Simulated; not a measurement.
# AlBH6Si2: single points with varied inputs, part 2 of 2

Gaussian basis; the settings change from run to run. The steps go on from the part before.

## Step 6: CAM-B3LYP/cc-pVDZ

Input file in.yaml:

```yaml
crystal:
  periodic: [false, false, false]
  atoms:
    - {symbol: Si, position_ang: [-1.545441, 1.289548, -1.101271]}
    - {symbol: Al, position_ang: [-0.171365, -0.524462, -0.191143]}
    - {symbol: B, position_ang: [0.846815, -2.129050, 0.461618]}
    - {symbol: Si, position_ang: [1.747771, -0.745671, 1.299406]}
    - {symbol: H, position_ang: [-2.598813, 0.742782, -1.999992]}
    - {symbol: H, position_ang: [-2.209849, 2.043081, -0.002540]}
    - {symbol: H, position_ang: [-0.706098, 2.238531, -1.883287]}
    - {symbol: H, position_ang: [0.901541, -3.310510, 0.395526]}
    - {symbol: H, position_ang: [1.005216, 0.550451, 0.836012]}
    - {symbol: H, position_ang: [2.813321, -0.205900, 2.188672]}
basis:
  gaussian: {orbitals: cc-pVDZ}
hamiltonian: {xc: {name: CAM-B3LYP}}
output: {forces: true}
```

On the command line:

```console
dft run in.yaml --threads 2 --pin off --events-out ev --progress --plain --max-ram 4352MiB
```

The program printed:

```text
Functional definition: CAM-B3LYP
  name "CAM-B3LYP"
  cite "Yanai, Tew & Handy, Chem. Phys. Lett. 393, 51 (2004) doi:10.1016/j.cplett.2004.06.011"
  cite "Iikura, Tsuneda, Yanai & Hirao, J. Chem. Phys. 115, 3540 (2001) doi:10.1063/1.1383587"
  cite "Becke, Phys. Rev. A 38, 3098 (1988) doi:10.1103/PhysRevA.38.3098"
  cite "Lee, Yang & Parr, Phys. Rev. B 37, 785 (1988) doi:10.1103/PhysRevB.37.785"
  cite "Vosko, Wilk & Nusair, Can. J. Phys. 58, 1200 (1980) doi:10.1139/p80-159"
  parameter alpha = 0.19
  parameter beta = 0.46
  parameter omega = 0.33/bohr
  parameter ac = 0.81
  # Exact exchange under (alpha + beta erf(omega r))/r, Becke's under what is left of 1/r.
  exchange = (1 - alpha - beta)*b88_x + beta*b88_x_sr(omega) + alpha*exact_x + beta*exact_x_lr(omega)
  correlation = (1 - ac)*vwn5_c + ac*lyp_c
937 factors; integrals over basis functions are off by at most 1.2e-3 eV
373 factors; integrals over basis functions are off by at most 1.3e-5 eV
mean field evaluation 1: about -23119.6333 eV, gradient 3.1e1 eV
mean field evaluation 2: about -23119.0089 eV, gradient 3.1e1 eV
mean field evaluation 4: about -23123.0798 eV, gradient 1.0e0 eV
mean field evaluation 8: about -23123.1801 eV, gradient 4.4e-2 eV
mean field evaluation 16: about -23123.1801 eV, gradient 3.3e-5 eV
mean field -23123.18008652 eV, -849.7611947251 hartree, gradient 3.3e-5 eV, S^2 0.000000; 0 other end points of the search recorded, 0 dependent functions left out
the calculation of the forces begins
reference -23123.18023544 eV, -849.7612001980 hartree; 26, 26 occupied and 72, 72 virtual orbitals, 937 factors
Total energy: -23123.18023544 eV, -849.7612001980 hartree
Atom 0 at    -1.545441     1.289548    -1.101271 Å, force     0.053672    -0.091748     0.031473 eV/Å
Atom 1 at    -0.171365    -0.524462    -0.191143 Å, force    -0.199552    -0.056470    -0.160351 eV/Å
Atom 2 at     0.846815    -2.129050     0.461618 Å, force    -0.082587     0.251668    -0.040304 eV/Å
Atom 3 at     1.747771    -0.745671     1.299406 Å, force     0.206540    -0.034424     0.159164 eV/Å
Atom 4 at    -2.598813     0.742782    -1.999992 Å, force    -0.079616    -0.036940    -0.067698 eV/Å
Atom 5 at    -2.209849     2.043081    -0.002540 Å, force    -0.049017     0.057240     0.080161 eV/Å
Atom 6 at    -0.706098     2.238531    -1.883287 Å, force     0.059626     0.070968    -0.057120 eV/Å
Atom 7 at     0.901541    -3.310510     0.395526 Å, force     0.021909    -0.183808    -0.001356 eV/Å
Atom 8 at     1.005216     0.550451     0.836012 Å, force     0.013613     0.017049     0.011471 eV/Å
Atom 9 at     2.813321    -0.205900     2.188672 Å, force     0.055411     0.006465     0.044558 eV/Å
Dipole moment:    -0.086524     0.327162    -0.037943 e Å
```

It took 2.5 s on 2 threads of Arm Neoverse V2, shared host.

Largest force 0.268 eV/Å, dipole 1.64 D.

## Step 7: PBE-QIDH/def2-TZVPD

Options: atoms shaken by 0.15 Å, a grid of angular degree 23.

Input file in.yaml:

```yaml
crystal:
  periodic: [false, false, false]
  atoms:
    - {symbol: Si, position_ang: [-1.676675, 1.301361, -1.095742]}
    - {symbol: Al, position_ang: [-0.630068, -0.234941, -0.117281]}
    - {symbol: B, position_ang: [0.569259, -2.305092, 0.145151]}
    - {symbol: Si, position_ang: [1.615190, -0.560219, 1.454411]}
    - {symbol: H, position_ang: [-2.605548, 0.908211, -2.275920]}
    - {symbol: H, position_ang: [-2.212692, 2.177801, -0.239045]}
    - {symbol: H, position_ang: [-0.863008, 2.064561, -1.916996]}
    - {symbol: H, position_ang: [0.825988, -3.594867, 0.472443]}
    - {symbol: H, position_ang: [1.035636, 0.494120, 0.628744]}
    - {symbol: H, position_ang: [2.997678, -0.186393, 2.151738]}
basis:
  gaussian: {orbitals: def2-TZVPD, final_grid: {core_spheres: 8, valence_spheres: 7, degree: 23}}
hamiltonian: {xc: {name: PBE-QIDH}}
```

The command is unchanged.

The program printed:

```text
Functional definition: PBE-QIDH
  name "PBE-QIDH"
  cite "Brémond, Sancho-García, Pérez-Jiménez & Adamo, J. Chem. Phys. 141, 031101 (2014) doi:10.1063/1.4890314"
  cite "Perdew, Burke & Ernzerhof, Phys. Rev. Lett. 77, 3865 (1996) doi:10.1103/PhysRevLett.77.3865"
  parameter a = 3^(-1/3)
  parameter c = 1/3
  exchange = (1 - a)*pbe_x + a*exact_x
  correlation = (1 - c)*pbe_c + c*(mp2_os + mp2_ss)
1485 factors; integrals over basis functions are off by at most 8.8e-4 eV
mean field evaluation 1: about -23096.1889 eV, gradient 1.6e1 eV
mean field evaluation 2: about -23096.3113 eV, gradient 1.6e1 eV
mean field evaluation 4: about -23097.7913 eV, gradient 3.1e0 eV
mean field evaluation 8: about -23097.8512 eV, gradient 3.2e-1 eV
mean field evaluation 16: about -23097.8527 eV, gradient 1.0e-3 eV
mean field -23097.85273904 eV, -848.8304318729 hartree, gradient 8.0e-6 eV, S^2 0.000000; 0 other end points of the search recorded, 0 dependent functions left out; unrestricted orbitals would lower it
16 core orbitals not correlated: weight in the atoms' cores, before any rotation towards them, 1.000 or more for the frozen orbitals, at most 0.000 for the correlated occupied ones
reference -23097.85275772 eV, -848.8304325593 hartree; 10, 10 occupied and 194, 194 virtual orbitals, 1485 factors
second order -13.69947963 eV of doubles, -0.00000000 eV of singles
Total energy: -23102.41925093 eV, -848.9982480894 hartree
```

Wall time 5.5 s (2 threads of Arm Neoverse V2, shared host); peak memory 0.57 GiB.

## Step 8: CAM-B3LYP/pcseg-2

This run has D3(BJ) dispersion.

Input file in.yaml:

```yaml
crystal:
  periodic: [false, false, false]
  atoms:
    - {symbol: Si, position_ang: [-1.545441, 1.289548, -1.101271]}
    - {symbol: Al, position_ang: [-0.171365, -0.524462, -0.191143]}
    - {symbol: B, position_ang: [0.846815, -2.129050, 0.461618]}
    - {symbol: Si, position_ang: [1.747771, -0.745671, 1.299406]}
    - {symbol: H, position_ang: [-2.598813, 0.742782, -1.999992]}
    - {symbol: H, position_ang: [-2.209849, 2.043081, -0.002540]}
    - {symbol: H, position_ang: [-0.706098, 2.238531, -1.883287]}
    - {symbol: H, position_ang: [0.901541, -3.310510, 0.395526]}
    - {symbol: H, position_ang: [1.005216, 0.550451, 0.836012]}
    - {symbol: H, position_ang: [2.813321, -0.205900, 2.188672]}
basis:
  gaussian: {orbitals: pcseg-2}
hamiltonian: {xc: {name: CAM-B3LYP}, dispersion: d3bj}
```

Same command.

The program printed:

```text
Functional definition: CAM-B3LYP
  name "CAM-B3LYP"
  cite "Yanai, Tew & Handy, Chem. Phys. Lett. 393, 51 (2004) doi:10.1016/j.cplett.2004.06.011"
  cite "Iikura, Tsuneda, Yanai & Hirao, J. Chem. Phys. 115, 3540 (2001) doi:10.1063/1.1383587"
  cite "Becke, Phys. Rev. A 38, 3098 (1988) doi:10.1103/PhysRevA.38.3098"
  cite "Lee, Yang & Parr, Phys. Rev. B 37, 785 (1988) doi:10.1103/PhysRevB.37.785"
  cite "Vosko, Wilk & Nusair, Can. J. Phys. 58, 1200 (1980) doi:10.1139/p80-159"
  parameter alpha = 0.19
  parameter beta = 0.46
  parameter omega = 0.33/bohr
  parameter ac = 0.81
  # Exact exchange under (alpha + beta erf(omega r))/r, Becke's under what is left of 1/r.
  exchange = (1 - alpha - beta)*b88_x + beta*b88_x_sr(omega) + alpha*exact_x + beta*exact_x_lr(omega)
  correlation = (1 - ac)*vwn5_c + ac*lyp_c
1319 factors; their error is unknown
323 factors; integrals over basis functions are off by at most 2.2e-5 eV
mean field evaluation 1: about -23120.1612 eV, gradient 3.9e1 eV
mean field evaluation 2: about -23118.9822 eV, gradient 4.0e1 eV
mean field evaluation 4: about -23124.9481 eV, gradient 1.4e0 eV
mean field evaluation 8: about -23124.9561 eV, gradient 5.3e-2 eV
mean field evaluation 16: about -23125.0043 eV, gradient 2.5e-5 eV
mean field -23125.00431185 eV, -849.8282337695 hartree, gradient 2.5e-5 eV, S^2 0.000000; 0 other end points of the search recorded, 0 dependent functions left out
reference -23125.00448289 eV, -849.8282400551 hartree; 26, 26 occupied and 190, 190 virtual orbitals, 1319 factors
Total energy: -23125.21336837 eV, -849.8359164549 hartree
```

Run time: 3.6 s. Hardware: 2 threads of Arm Neoverse V2, shared host.

## Step 9: BHLYP/def2-mTZVP

Set apart from the defaults: charge -1, multiplicity 2, D3(BJ) with three-body dispersion.

Edit in.yaml of step 8 so:

```diff
@@ -14,3 +14,5 @@
 basis:
-  gaussian: {orbitals: pcseg-2}
-hamiltonian: {xc: {name: CAM-B3LYP}, dispersion: d3bj}
+  gaussian: {orbitals: def2-mTZVP}
+total_charge: -1
+magnetization: {spin_polarized: true, initial_magnetization: 1}
+hamiltonian: {xc: {name: BHLYP}, dispersion: d3bjatm}
```

Same command.

The program printed:

```text
Functional definition: BHLYP
  name "BHLYP"
  cite "Becke, J. Chem. Phys. 98, 1372 (1993) doi:10.1063/1.464304"
  cite "Becke, Phys. Rev. A 38, 3098 (1988) doi:10.1103/PhysRevA.38.3098"
  cite "Lee, Yang & Parr, Phys. Rev. B 37, 785 (1988) doi:10.1103/PhysRevB.37.785"
  parameter a = 0.5
  exchange = (1 - a)*b88_x + a*exact_x
  correlation = lyp_c
949 factors; integrals over basis functions are off by at most 1.0e-3 eV
mean field evaluation 1: about -23118.4065 eV, gradient 2.4e1 eV
mean field evaluation 2: about -23111.9362 eV, gradient 3.5e1 eV
mean field evaluation 4: about -23123.2493 eV, gradient 2.3e0 eV
mean field evaluation 8: about -23123.5257 eV, gradient 4.0e-1 eV
mean field evaluation 16: about -23123.5382 eV, gradient 4.4e-3 eV
mean field evaluation 32: about -23123.1761 eV, gradient 2.3e0 eV
mean field -23123.53816652 eV, -849.7743539224 hartree, gradient 2.1e-5 eV, S^2 0.780733; 6 other end points of the search recorded, 0 dependent functions left out
reference -23123.53837122 eV, -849.7743614451 hartree; 27, 26 occupied and 76, 77 virtual orbitals, 949 factors
Total energy: -23123.90692438 eV, -849.7879055238 hartree
```

Wall time 5.5 s (2 threads of Arm Neoverse V2, shared host).

⟨S²⟩ 0.781.

## Step 10: BLYP/aug-pcseg-2

Set apart from the defaults: coordinates scaled by 0.92.

Input file in.yaml:

```yaml
crystal:
  periodic: [false, false, false]
  atoms:
    - {symbol: Si, position_ang: [-1.421806, 1.186384, -1.013169]}
    - {symbol: Al, position_ang: [-0.157656, -0.482505, -0.175851]}
    - {symbol: B, position_ang: [0.779070, -1.958726, 0.424689]}
    - {symbol: Si, position_ang: [1.607949, -0.686018, 1.195453]}
    - {symbol: H, position_ang: [-2.390908, 0.683359, -1.839992]}
    - {symbol: H, position_ang: [-2.033061, 1.879635, -0.002337]}
    - {symbol: H, position_ang: [-0.649610, 2.059448, -1.732624]}
    - {symbol: H, position_ang: [0.829417, -3.045669, 0.363884]}
    - {symbol: H, position_ang: [0.924799, 0.506415, 0.769131]}
    - {symbol: H, position_ang: [2.588255, -0.189428, 2.013578]}
basis:
  gaussian: {orbitals: aug-pcseg-2}
hamiltonian: {xc: {name: BLYP}}
```

Same command.

The program printed:

```text
Functional definition: BLYP
  name "BLYP"
  cite "Becke, Phys. Rev. A 38, 3098 (1988) doi:10.1103/PhysRevA.38.3098"
  cite "Lee, Yang & Parr, Phys. Rev. B 37, 785 (1988) doi:10.1103/PhysRevB.37.785"
  parameter beta = 0.0042
  parameter a = 0.04918
  parameter b = 0.132
  parameter c = 0.2533
  parameter d = 0.349
  exchange = b88_x(beta = beta)
  correlation = lyp_c(a = a, b = b, c = c, d = d)
1542 factors; their error is unknown
mean field evaluation 1: about -23104.9818 eV, gradient 7.6e1 eV
mean field evaluation 2: about -23013.4621 eV, gradient 1.2e2 eV
mean field evaluation 4: about -23122.4782 eV, gradient 1.5e1 eV
mean field evaluation 8: about -23123.1850 eV, gradient 6.3e-1 eV
mean field evaluation 16: about -23123.1572 eV, gradient 8.5e-4 eV
mean field -23123.15723470 eV, -849.7603549362 hartree, gradient 1.7e-5 eV, S^2 0.000000; 0 other end points of the search recorded, 0 dependent functions left out
reference -23123.15770931 eV, -849.7603723780 hartree; 26, 26 occupied and 308, 308 virtual orbitals, 1542 factors
Total energy: -23123.15770931 eV, -849.7603723780 hartree
```

Run time: 7.5 s. Hardware: 2 threads of Arm Neoverse V2, shared host; peak memory 0.61 GiB.

## Step 11: The runs in one table

```
              level  charge  multiplicity  geometry  functions  energy (eV)   time
 B3LYP5/aug-cc-pVDZ       0             3   relaxed        158   -23117.736   17 s
      RPA/def2-SVPD       0             1   relaxed        140   -23082.762  2.2 s
   r2SCAN50/pcseg-2      -1             2   relaxed        216   -23121.971   27 s
      PBE0-DH/6-31G       0             1    shaken         60   -23106.154  1.4 s
  CAM-B3LYP/cc-pVDZ       0             1   relaxed         98   -23123.180  2.5 s
PBE-QIDH/def2-TZVPD       0             1    shaken        220   -23102.419  5.5 s
  CAM-B3LYP/pcseg-2       0             1   relaxed        216   -23125.213  3.6 s
   BHLYP/def2-mTZVP      -1             2   relaxed        103   -23123.907  5.5 s
   BLYP/aug-pcseg-2       0             1    scaled        334   -23123.158  7.5 s
```

## Step 12: Results

This closing draws on all 2 parts.

| quantity | value |
| --- | --- |
| runs | 9 |
| quickest | PBE0-DH/6-31G, 1.4 s |
| slowest | r2SCAN50/pcseg-2, 27 s |
| spread of total energies, same state and geometry | 42.5 eV |

r2SCAN50/pcseg-2 took 20 times as long as PBE0-DH/6-31G. The jobs differ in tasks and options as well as level. The totals spread over 42 eV; they can't be compared across methods or bases. At the PBE0-D4/def2-TZVP geometry and in the same state, runs without warnings or point charges leave forces up to 0.27 eV/Å (CAM-B3LYP/cc-pVDZ), against 4.0 eV/Å where the atoms were moved.
